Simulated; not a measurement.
# SiGeS (triplet): PBE, BLYP, r2SCAN, PBE0, B3LYP over vertical spin and charge gaps and displaced geometries, cc-pVDZ, part 2 of 3

Gaussian basis; cc-pVDZ, all electrons in the functionals.

### Step 18. r2SCAN, charge 1, quartet

Contents of in.yaml:

```yaml
crystal:
  periodic: [false, false, false]
  atoms:
    - {symbol: Ge, position_ang: [0.000000, 0.000000, 2.186933]}
    - {symbol: Si, position_ang: [0.000000, 0.000000, -0.125967]}
    - {symbol: S, position_ang: [0.000000, 0.000000, -2.060967]}
basis:
  gaussian: {orbitals: cc-pVDZ}
total_charge: 1
magnetization: {spin_polarized: true, initial_magnetization: 3}
hamiltonian: {xc: {name: r2SCAN}}
output: {forces: true}
```

Launch:

```sh
> dft run in.yaml --threads 1 --pin off --events-out ev --progress --plain --max-ram 2393MiB
```

The program printed:

```text
Functional definition: r2SCAN
  name "r2SCAN"
  cite "Furness, Kaplan, Ning, Perdew & Sun, J. Phys. Chem. Lett. 11, 8208 (2020) doi:10.1021/acs.jpclett.0c02405"
  cite "Furness, Kaplan, Ning, Perdew & Sun, J. Phys. Chem. Lett. 11, 9248 (2020) doi:10.1021/acs.jpclett.0c03077"
  parent r2scan
  parameter k0 = 0.174
  parameter k1 = 0.065
  parameter a1 = 4.9479
  exchange = r2scan_x(k0 = k0, k1 = k1, a1 = a1)
  correlation = r2scan_c
706 factors; integrals over basis functions are off by at most 7.8e-4 eV
mean field evaluation 1: about -75207.9281 eV, gradient 3.3e1 eV
mean field evaluation 2: about -75041.1004 eV, gradient 1.1e2 eV
mean field evaluation 4: about -75216.3675 eV, gradient 1.3e1 eV
mean field evaluation 8: about -75218.0086 eV, gradient 1.3e0 eV
mean field evaluation 16: about -75218.0249 eV, gradient 1.8e-3 eV
mean field evaluation 32: about -75217.8959 eV, gradient 2.7e-4 eV
mean field -75218.02488794 eV, -2764.2114300233 hartree, gradient 7.7e-6 eV, S^2 3.759633; 4 other end points of the search recorded, 0 dependent functions left out
the calculation of the forces begins
reference -75218.02489803 eV, -2764.2114303943 hartree; 32, 29 occupied and 31, 34 virtual orbitals, 706 factors
Total energy: -75218.02489803 eV, -2764.2114303943 hartree
Atom 0 at     0.000000     0.000000     2.186933 Å, force     0.000000    -0.000000    -0.642791 eV/Å
Atom 1 at     0.000000     0.000000    -0.125967 Å, force     0.000000     0.000000     0.827406 eV/Å
Atom 2 at     0.000000     0.000000    -2.060967 Å, force    -0.000000    -0.000000    -0.184615 eV/Å
Dipole moment:     0.000000    -0.000000     0.380935 e Å
```

Wall time 39 s (1 thread of Arm Neoverse N1, shared host).

From the report: ⟨S²⟩ of the determinant 3.760 (pure quartet: 3.75).

From charge 0, triplet: +9991.0 meV.

### Step 19. r2SCAN, displaced geometry v1

Contents of in.yaml:

```yaml
crystal:
  periodic: [false, false, false]
  atoms:
    - {symbol: Ge, position_ang: [-0.015433, -0.009008, 2.208573]}
    - {symbol: Si, position_ang: [-0.016266, -0.025151, -0.115480]}
    - {symbol: S, position_ang: [0.031698, 0.034159, -2.093093]}
basis:
  gaussian: {orbitals: cc-pVDZ}
magnetization: {spin_polarized: true, initial_magnetization: 2}
hamiltonian: {xc: {name: r2SCAN}}
```

Same command.

The program printed (excerpt; [...] marks lines left out):

```text
Functional definition: r2SCAN
  name "r2SCAN"
  cite "Furness, Kaplan, Ning, Perdew & Sun, J. Phys. Chem. Lett. 11, 8208 (2020) doi:10.1021/acs.jpclett.0c02405"
  cite "Furness, Kaplan, Ning, Perdew & Sun, J. Phys. Chem. Lett. 11, 9248 (2020) doi:10.1021/acs.jpclett.0c03077"
  parent r2scan
[...]
706 factors; integrals over basis functions are off by at most 7.7e-4 eV
[...]
mean field -75228.02589431 eV, -2764.5789602286 hartree, gradient 3.1e-5 eV, S^2 2.009092; 0 other end points of the search recorded, 0 dependent functions left out
reference -75228.02590375 eV, -2764.5789605756 hartree; 32, 30 occupied and 31, 33 virtual orbitals, 706 factors
Total energy: -75228.02590375 eV, -2764.5789605756 hartree
```

Wall time 12 s (1 thread of Arm Neoverse N1, shared host).

From the report: ⟨S²⟩ of the determinant 2.009 (pure triplet: 2.00).

From charge 0, triplet: -10.0 meV.

### Step 20. r2SCAN, displaced geometry v2

Contents of in.yaml:

```yaml
crystal:
  periodic: [false, false, false]
  atoms:
    - {symbol: Ge, position_ang: [0.084376, 0.005225, 2.181931]}
    - {symbol: Si, position_ang: [-0.080498, 0.013599, -0.119375]}
    - {symbol: S, position_ang: [-0.003878, -0.018825, -2.062556]}
basis:
  gaussian: {orbitals: cc-pVDZ}
magnetization: {spin_polarized: true, initial_magnetization: 2}
hamiltonian: {xc: {name: r2SCAN}}
```

Same command.

The program printed (excerpt; [...] marks lines left out):

```text
Functional definition: r2SCAN
  name "r2SCAN"
  cite "Furness, Kaplan, Ning, Perdew & Sun, J. Phys. Chem. Lett. 11, 8208 (2020) doi:10.1021/acs.jpclett.0c02405"
  cite "Furness, Kaplan, Ning, Perdew & Sun, J. Phys. Chem. Lett. 11, 9248 (2020) doi:10.1021/acs.jpclett.0c03077"
  parent r2scan
[...]
706 factors; integrals over basis functions are off by at most 7.8e-4 eV
[...]
mean field -75228.01732117 eV, -2764.5786451716 hartree, gradient 4.0e-5 eV, S^2 2.008985; 0 other end points of the search recorded, 0 dependent functions left out
reference -75228.01733059 eV, -2764.5786455175 hartree; 32, 30 occupied and 31, 33 virtual orbitals, 706 factors
Total energy: -75228.01733059 eV, -2764.5786455175 hartree
```

Run time: 12 s. Hardware: 1 thread of Arm Neoverse N1, shared host.

From the report: ⟨S²⟩ of the determinant 2.009 (pure triplet: 2.00).

From charge 0, triplet: -1.5 meV.

### Step 21. PBE0, charge 0, triplet

Contents of in.yaml:

```yaml
crystal:
  periodic: [false, false, false]
  atoms:
    - {symbol: Ge, position_ang: [0.000000, 0.000000, 2.186933]}
    - {symbol: Si, position_ang: [0.000000, 0.000000, -0.125967]}
    - {symbol: S, position_ang: [0.000000, 0.000000, -2.060967]}
basis:
  gaussian: {orbitals: cc-pVDZ}
magnetization: {spin_polarized: true, initial_magnetization: 2}
hamiltonian: {xc: {name: PBE0}}
output: {orbitals: {seedname: orbitals}}
```

The command is unchanged.

The program printed (excerpt; [...] marks lines left out):

```text
Functional definition: PBE0
  name "PBE0"
  cite "Adamo & Barone, J. Chem. Phys. 110, 6158 (1999) doi:10.1063/1.478522"
  cite "Perdew, Burke & Ernzerhof, Phys. Rev. Lett. 77, 3865 (1996) doi:10.1103/PhysRevLett.77.3865"
  parent pbe
[...]
706 factors; integrals over basis functions are off by at most 7.8e-4 eV
[...]
mean field -75215.52753538 eV, -2764.1196540095 hartree, gradient 2.5e-5 eV, S^2 2.006435; 0 other end points of the search recorded, 0 dependent functions left out
reference -75215.52755750 eV, -2764.1196548223 hartree; 32, 30 occupied and 31, 33 virtual orbitals, 706 factors
Total energy: -75215.52755750 eV, -2764.1196548223 hartree
```

Wall time 7.5 s (1 thread of Arm Neoverse N1, shared host).

From the report: ⟨S²⟩ of the determinant 2.006 (pure triplet: 2.00).

### Step 22. PBE0, charge 0, singlet

Edit in.yaml of step 21 so:

```diff
@@ -8,4 +8,4 @@
   gaussian: {orbitals: cc-pVDZ}
-magnetization: {spin_polarized: true, initial_magnetization: 2}
+magnetization: {spin_polarized: true, initial_magnetization: 0}
 hamiltonian: {xc: {name: PBE0}}
-output: {orbitals: {seedname: orbitals}}
+output: {forces: true, orbitals: {seedname: orbitals}}
```

Launched as before.

The program printed:

```text
Functional definition: PBE0
  name "PBE0"
  cite "Adamo & Barone, J. Chem. Phys. 110, 6158 (1999) doi:10.1063/1.478522"
  cite "Perdew, Burke & Ernzerhof, Phys. Rev. Lett. 77, 3865 (1996) doi:10.1103/PhysRevLett.77.3865"
  parent pbe
  parameter a = 0.25
  parameter kappa = 0.804
  parameter beta = 0.06672455060314922
  exchange = (1 - a)*pbe_x(kappa = kappa, mu = beta*pi^2/3) + a*exact_x
  correlation = pbe_c(beta = beta)
706 factors; integrals over basis functions are off by at most 7.8e-4 eV
mean field evaluation 1: about -75213.1388 eV, gradient 1.4e1 eV
mean field evaluation 2: about -75196.3112 eV, gradient 4.7e1 eV
mean field evaluation 4: about -75214.5956 eV, gradient 1.7e0 eV
mean field evaluation 8: about -75214.6765 eV, gradient 1.6e-1 eV
mean field evaluation 16: about -75214.6767 eV, gradient 4.6e-5 eV
mean field evaluation 32: about -75214.5572 eV, gradient 1.2e0 eV
mean field evaluation 64: about -75214.6806 eV, gradient 8.8e-2 eV
mean field -75215.30590273 eV, -2764.1115091597 hartree, gradient 1.7e-5 eV, S^2 1.006432; 5 other end points of the search recorded, 0 dependent functions left out
the calculation of the forces begins
reference -75215.30592400 eV, -2764.1115099416 hartree; 31, 31 occupied and 32, 32 virtual orbitals, 706 factors
Total energy: -75215.30592400 eV, -2764.1115099416 hartree
Atom 0 at     0.000000     0.000000     2.186933 Å, force    -0.000000    -0.000000     0.104360 eV/Å
Atom 1 at     0.000000     0.000000    -0.125967 Å, force    -0.000000     0.000000     0.613127 eV/Å
Atom 2 at     0.000000     0.000000    -2.060967 Å, force     0.000000     0.000000    -0.717487 eV/Å
Dipole moment:     0.000000    -0.000000     0.392099 e Å
```

Wall time 28 s (1 thread of Arm Neoverse N1, shared host).

From the report: ⟨S²⟩ of the determinant 1.006 (pure singlet: 0.00). The determinant is far from a pure spin state, so its energy mixes those of several spin states (harmless only where they are near-degenerate, as at dissociation).

From charge 0, triplet: +221.6 meV.

The fields below are evaluated on a grid from the run's orbitals.

Frontier orbitals at PBE0/cc-pVDZ (alpha spin), with the share of their density that lies nearest to each atom:

```
orbital  energy (eV)                      lies on
   HOMO        -6.14  Ge1 65 %; Si2 20 %; S3 15 %
   LUMO        -3.76  Ge1 57 %; Si2 30 %; S3 13 %
```

ELF in a plane through or near 3 of the atoms.

Ten even steps from '0' (0.00) to '9' (0.88):
```
0000000000000000000000000000
0000000111000111111122110000
0000012332211233222344321000
0000235654433344334577652000
0000246766544455445678763100
0001468987665677655678985200
0002689998876569854345897400
0013799878973018942122698510
0014897223861745931573589610
0014894592753783922766479720
0014994592753682922757479720
0014897223862855931574489610
0013799768973128942222698510
0002689998876469854345897400
0001468987665677655678985200
0000246766544455445678763100
0000235654433344334577652100
0000012332211233222344321000
0000000110000111111122110000
0000000000000000000000000000
```
The map spans 9.6 Å across and 5.2 Å up, centred on the molecule. Atoms in the plane (x, y in Å): Ge1 (2.2, 0.0), Si2 (-0.1, 0.0), S3 (-2.1, 0.0).

log10 of the density (e/Å³) in the same plane.

Ten even steps from ' ' (-4.0) to '@' (1.9):
```
          ......::::::::::::::::::::::::::::::::....    
        ..::::::::::::::::------------------::::::..    
      ..::::------------------------------------::::..  
    ..::----================================------::....
    ..::--====================================----::::..
  ..::--====++++++++++++++++++++++++++++++++====----::..
  ..::--==++++******++++++++++++++++++++**++++====--::..
  ..----++++********************++++********++++==--::::
..::--==++****##%%##****##%%##********%%%%##**++==--::::
..::--==++**##@@@@##****##@@%%******##@@@@%%**++==----::
..::--==++**##@@@@##****%%@@@@******##@@@@%%**++==----::
..::--==++****####********%%##********%%%%##**++==--::::
  ..----++++********************++++****##**++++==--::::
  ..::--==++++******++++++++++++++++++++**++++====--::..
  ..::--====++++++++++++++++++++++++++++++++====----::..
    ..::----==================================----::::..
    ..::----==================================----::....
      ..::::------------------------------------::::..  
        ..::::::::::::::::------------------::::::..    
          ......::::::::::::::::::::::::::::::......    
```
The map spans 9.6 Å across and 5.2 Å up, centred on the molecule. Atoms in the plane (x, y in Å): Ge1 (2.2, 0.0), Si2 (-0.1, 0.0), S3 (-2.1, 0.0).

On the surface of density 0.002 e/bohr³ the electrostatic potential runs from -0.45 V near S3 to 0.90 V near Si2.

The spin density lies nearest to Ge1 66 % (both signs); Si2 22 % (both signs); S3 12 % (both signs).

### Step 23. PBE0, charge 0, quintet

Edit in.yaml of step 22 so:

```diff
@@ -8,4 +8,4 @@
   gaussian: {orbitals: cc-pVDZ}
-magnetization: {spin_polarized: true, initial_magnetization: 0}
+magnetization: {spin_polarized: true, initial_magnetization: 4}
 hamiltonian: {xc: {name: PBE0}}
-output: {forces: true, orbitals: {seedname: orbitals}}
+output: {orbitals: {seedname: orbitals}}
```

Launched as before.

The program printed (excerpt; [...] marks lines left out):

```text
Functional definition: PBE0
  name "PBE0"
  cite "Adamo & Barone, J. Chem. Phys. 110, 6158 (1999) doi:10.1063/1.478522"
  cite "Perdew, Burke & Ernzerhof, Phys. Rev. Lett. 77, 3865 (1996) doi:10.1103/PhysRevLett.77.3865"
  parent pbe
[...]
706 factors; integrals over basis functions are off by at most 7.8e-4 eV
[...]
mean field -75211.29413222 eV, -2763.9640793129 hartree, gradient 2.3e-6 eV, S^2 6.007232; 15 other end points of the search recorded, 0 dependent functions left out
reference -75211.29415540 eV, -2763.9640801646 hartree; 33, 29 occupied and 30, 34 virtual orbitals, 706 factors
Total energy: -75211.29415540 eV, -2763.9640801646 hartree
```

Wall time 70 s (1 thread of Arm Neoverse N1, shared host).

From the report: ⟨S²⟩ of the determinant 6.007 (pure quintet: 6.00).

From charge 0, triplet: +4233.4 meV.

### Step 24. PBE0, charge 1, doublet

Edit in.yaml of step 23 so:

```diff
@@ -8,3 +8,4 @@
   gaussian: {orbitals: cc-pVDZ}
-magnetization: {spin_polarized: true, initial_magnetization: 4}
+total_charge: 1
+magnetization: {spin_polarized: true, initial_magnetization: 1}
 hamiltonian: {xc: {name: PBE0}}
```

Same command.

The program printed (excerpt; [...] marks lines left out):

```text
Functional definition: PBE0
  name "PBE0"
  cite "Adamo & Barone, J. Chem. Phys. 110, 6158 (1999) doi:10.1063/1.478522"
  cite "Perdew, Burke & Ernzerhof, Phys. Rev. Lett. 77, 3865 (1996) doi:10.1103/PhysRevLett.77.3865"
  parent pbe
[...]
706 factors; integrals over basis functions are off by at most 7.8e-4 eV
[...]
mean field -75207.22657138 eV, -2763.8145992089 hartree, gradient 1.9e-5 eV, S^2 0.755107; 5 other end points of the search recorded, 0 dependent functions left out
reference -75207.22659394 eV, -2763.8146000380 hartree; 31, 30 occupied and 32, 33 virtual orbitals, 706 factors
Total energy: -75207.22659394 eV, -2763.8146000380 hartree
```

It took 16 s on 1 thread of Arm Neoverse N1, shared host.

From the report: ⟨S²⟩ of the determinant 0.755 (pure doublet: 0.75).

From charge 0, triplet: +8301.0 meV.

### Step 25. PBE0, charge 1, quartet

Edit in.yaml of step 24 so:

```diff
@@ -9,4 +9,4 @@
 total_charge: 1
-magnetization: {spin_polarized: true, initial_magnetization: 1}
+magnetization: {spin_polarized: true, initial_magnetization: 3}
 hamiltonian: {xc: {name: PBE0}}
-output: {orbitals: {seedname: orbitals}}
+output: {forces: true, orbitals: {seedname: orbitals}}
```

Launched as before.

The program printed:

```text
Functional definition: PBE0
  name "PBE0"
  cite "Adamo & Barone, J. Chem. Phys. 110, 6158 (1999) doi:10.1063/1.478522"
  cite "Perdew, Burke & Ernzerhof, Phys. Rev. Lett. 77, 3865 (1996) doi:10.1103/PhysRevLett.77.3865"
  parent pbe
  parameter a = 0.25
  parameter kappa = 0.804
  parameter beta = 0.06672455060314922
  exchange = (1 - a)*pbe_x(kappa = kappa, mu = beta*pi^2/3) + a*exact_x
  correlation = pbe_c(beta = beta)
706 factors; integrals over basis functions are off by at most 7.8e-4 eV
mean field evaluation 1: about -75196.2713 eV, gradient 3.1e1 eV
mean field evaluation 2: about -75052.4354 eV, gradient 1.1e2 eV
mean field evaluation 4: about -75204.3368 eV, gradient 1.1e1 eV
mean field evaluation 8: about -75205.5419 eV, gradient 3.4e-1 eV
mean field evaluation 16: about -75205.5439 eV, gradient 5.2e-4 eV
mean field evaluation 32: about -75205.5439 eV, gradient 1.6e-5 eV
mean field evaluation 64: about -75205.5439 eV, gradient 1.1e-5 eV
mean field -75205.54392840 eV, -2763.7527632202 hartree, gradient 1.1e-5 eV, S^2 3.762940; 3 other end points of the search recorded, 0 dependent functions left out
the calculation of the forces begins
reference -75205.54395223 eV, -2763.7527640958 hartree; 32, 29 occupied and 31, 34 virtual orbitals, 706 factors
Total energy: -75205.54395223 eV, -2763.7527640958 hartree
Atom 0 at     0.000000     0.000000     2.186933 Å, force    -0.000000     0.000000     0.156500 eV/Å
Atom 1 at     0.000000     0.000000    -0.125967 Å, force    -0.000000    -0.000000     4.607209 eV/Å
Atom 2 at     0.000000     0.000000    -2.060967 Å, force     0.000000     0.000000    -4.763709 eV/Å
Dipole moment:     0.000000    -0.000000    -0.245534 e Å
```

Run time: 27 s. Hardware: 1 thread of Arm Neoverse N1, shared host.

From the report: ⟨S²⟩ of the determinant 3.763 (pure quartet: 3.75).

From charge 0, triplet: +9983.6 meV.

The fields below are evaluated on a grid from the run's orbitals.

Frontier orbitals at PBE0/cc-pVDZ (alpha spin), with the share of their density that lies nearest to each atom:

| orbital | energy (eV) | lies on |
| --- | --- | --- |
| HOMO-1 | -11.86 | Ge1 48 %; Si2 42 %; S3 10 % |
| HOMO | -11.64 | Ge1 56 %; Si2 33 %; S3 12 % |
| LUMO | -7.63 | Ge1 52 %; Si2 37 %; S3 11 % |

ELF in a plane through or near 3 of the atoms.

Ten even steps from ' ' (0.00) to '@' (0.92):
```
                                                        
            ......        ........  ........            
          ..--==--::..  ..::----::..::::----::..        
        ::==**##**++--::::==++++--::--++****++==..      
        --++##%%##**==----==****==--==++######++::      
      ..++##@@@@@@%%##++++**##%%**==++++**##%%%%==..    
      ::**%%@@@@@@@@%%##++++##%%##++==--==++%%@@##--    
    ..--##@@@@%%##@@@@##--  ..%%%%==::..::::**@@@@++    
    ..==%%@@##::::==@@**..**--++%%--..++**--==%%@@##..  
    ..==%%@@====%%::%%++--####::%%::::##****==##@@##..  
    ..==%%@@==++%%::##++--++%%::%%::::##++**==##@@##..  
    ..==%%@@##::::--@@**::##==++%%--..++##--==%%@@##..  
    ..--##@@@@%%**%%@@##--..::%%%%==::::::::**@@%%++    
      ::**%%@@@@@@@@%%##++++**%%##++==--==++%%@@##--    
      ..++##@@@@@@%%##++++**##%%**==++++**##%%%%==..    
        --++##%%##**==----==****==--==++######++::      
        ::==**##**++--::::==++++--::--++****++==..      
          ..--==--::..  ..::----::..::::----::..        
            ......        ........    ......            
                                                        
```
The map spans 9.6 Å across and 5.2 Å up, centred on the molecule. Atoms in the plane (x, y in Å): Ge1 (2.2, 0.0), Si2 (-0.1, 0.0), S3 (-2.1, 0.0).

log10 of the density (e/Å³) in the same plane.

Values, 10 rows by 14 columns:
```
-4.0 -4.0 -3.5 -3.0 -2.8 -2.8 -2.7 -2.6 -2.6 -2.6 -2.6 -2.9 -3.3 -4.0
-4.0 -3.5 -2.5 -2.0 -1.9 -1.9 -1.9 -1.8 -1.9 -1.9 -1.9 -2.1 -2.7 -3.4
-4.0 -2.9 -2.0 -1.3 -1.2 -1.3 -1.3 -1.2 -1.4 -1.3 -1.2 -1.6 -2.2 -3.0
-3.7 -2.4 -1.3 -0.5 -0.2 -0.5 -0.6 -0.6 -0.7 -0.6 -0.4 -0.8 -1.7 -2.7
-3.4 -2.1 -0.9  0.1  0.8  0.0  0.2  0.6 -0.3  0.1  1.3 -0.3 -1.3 -2.4
-3.4 -2.0 -0.8  0.3  1.7  0.1  0.7  1.3 -0.3  0.4  1.9 -0.2 -1.3 -2.4
-3.5 -2.2 -1.1 -0.1  0.1 -0.1 -0.4 -0.3 -0.5 -0.3  0.2 -0.6 -1.5 -2.5
-3.9 -2.6 -1.6 -0.9 -0.7 -0.9 -0.9 -0.9 -1.0 -0.9 -0.8 -1.2 -1.9 -2.8
-4.0 -3.1 -2.1 -1.6 -1.4 -1.5 -1.5 -1.4 -1.5 -1.5 -1.4 -1.8 -2.4 -3.1
-4.0 -4.0 -3.0 -2.5 -2.3 -2.4 -2.3 -2.2 -2.2 -2.2 -2.3 -2.5 -3.0 -3.7
```
The map spans 9.6 Å across and 5.2 Å up, centred on the molecule. Atoms in the plane (x, y in Å): Ge1 (2.2, 0.0), Si2 (-0.1, 0.0), S3 (-2.1, 0.0).

On the surface of density 0.002 e/bohr³ the electrostatic potential runs from 4.28 V near S3 to 6.80 V near Si2.

The spin density lies nearest to Ge1 34 %; S3 34 %; Si2 32 %.

### Step 26. PBE0, displaced geometry v1

Contents of in.yaml:

```yaml
crystal:
  periodic: [false, false, false]
  atoms:
    - {symbol: Ge, position_ang: [-0.015433, -0.009008, 2.208573]}
    - {symbol: Si, position_ang: [-0.016266, -0.025151, -0.115480]}
    - {symbol: S, position_ang: [0.031698, 0.034159, -2.093093]}
basis:
  gaussian: {orbitals: cc-pVDZ}
magnetization: {spin_polarized: true, initial_magnetization: 2}
hamiltonian: {xc: {name: PBE0}}
output: {orbitals: {seedname: orbitals}}
```

The command is unchanged.

The program printed (excerpt; [...] marks lines left out):

```text
Functional definition: PBE0
  name "PBE0"
  cite "Adamo & Barone, J. Chem. Phys. 110, 6158 (1999) doi:10.1063/1.478522"
  cite "Perdew, Burke & Ernzerhof, Phys. Rev. Lett. 77, 3865 (1996) doi:10.1103/PhysRevLett.77.3865"
  parent pbe
[...]
706 factors; integrals over basis functions are off by at most 7.7e-4 eV
[...]
mean field -75215.52657320 eV, -2764.1196186500 hartree, gradient 1.8e-5 eV, S^2 2.006863; 0 other end points of the search recorded, 0 dependent functions left out
reference -75215.52659535 eV, -2764.1196194641 hartree; 32, 30 occupied and 31, 33 virtual orbitals, 706 factors
Total energy: -75215.52659535 eV, -2764.1196194641 hartree
```

It took 7.5 s on 1 thread of Arm Neoverse N1, shared host.

From the report: ⟨S²⟩ of the determinant 2.007 (pure triplet: 2.00).

From charge 0, triplet: +1.0 meV.

### Step 27. PBE0, displaced geometry v2

Contents of in.yaml:

```yaml
crystal:
  periodic: [false, false, false]
  atoms:
    - {symbol: Ge, position_ang: [0.084376, 0.005225, 2.181931]}
    - {symbol: Si, position_ang: [-0.080498, 0.013599, -0.119375]}
    - {symbol: S, position_ang: [-0.003878, -0.018825, -2.062556]}
basis:
  gaussian: {orbitals: cc-pVDZ}
magnetization: {spin_polarized: true, initial_magnetization: 2}
hamiltonian: {xc: {name: PBE0}}
output: {orbitals: {seedname: orbitals}}
```

The command is unchanged.

The program printed (excerpt; [...] marks lines left out):

```text
Functional definition: PBE0
  name "PBE0"
  cite "Adamo & Barone, J. Chem. Phys. 110, 6158 (1999) doi:10.1063/1.478522"
  cite "Perdew, Burke & Ernzerhof, Phys. Rev. Lett. 77, 3865 (1996) doi:10.1103/PhysRevLett.77.3865"
  parent pbe
[...]
706 factors; integrals over basis functions are off by at most 7.8e-4 eV
[...]
mean field -75215.52597876 eV, -2764.1195968046 hartree, gradient 5.1e-5 eV, S^2 2.006688; 0 other end points of the search recorded, 0 dependent functions left out
reference -75215.52600090 eV, -2764.1195976183 hartree; 32, 30 occupied and 31, 33 virtual orbitals, 706 factors
Total energy: -75215.52600090 eV, -2764.1195976183 hartree
```

It took 7.5 s on 1 thread of Arm Neoverse N1, shared host.

From the report: ⟨S²⟩ of the determinant 2.007 (pure triplet: 2.00).

From charge 0, triplet: +1.6 meV.

[end of part 2 of 3]
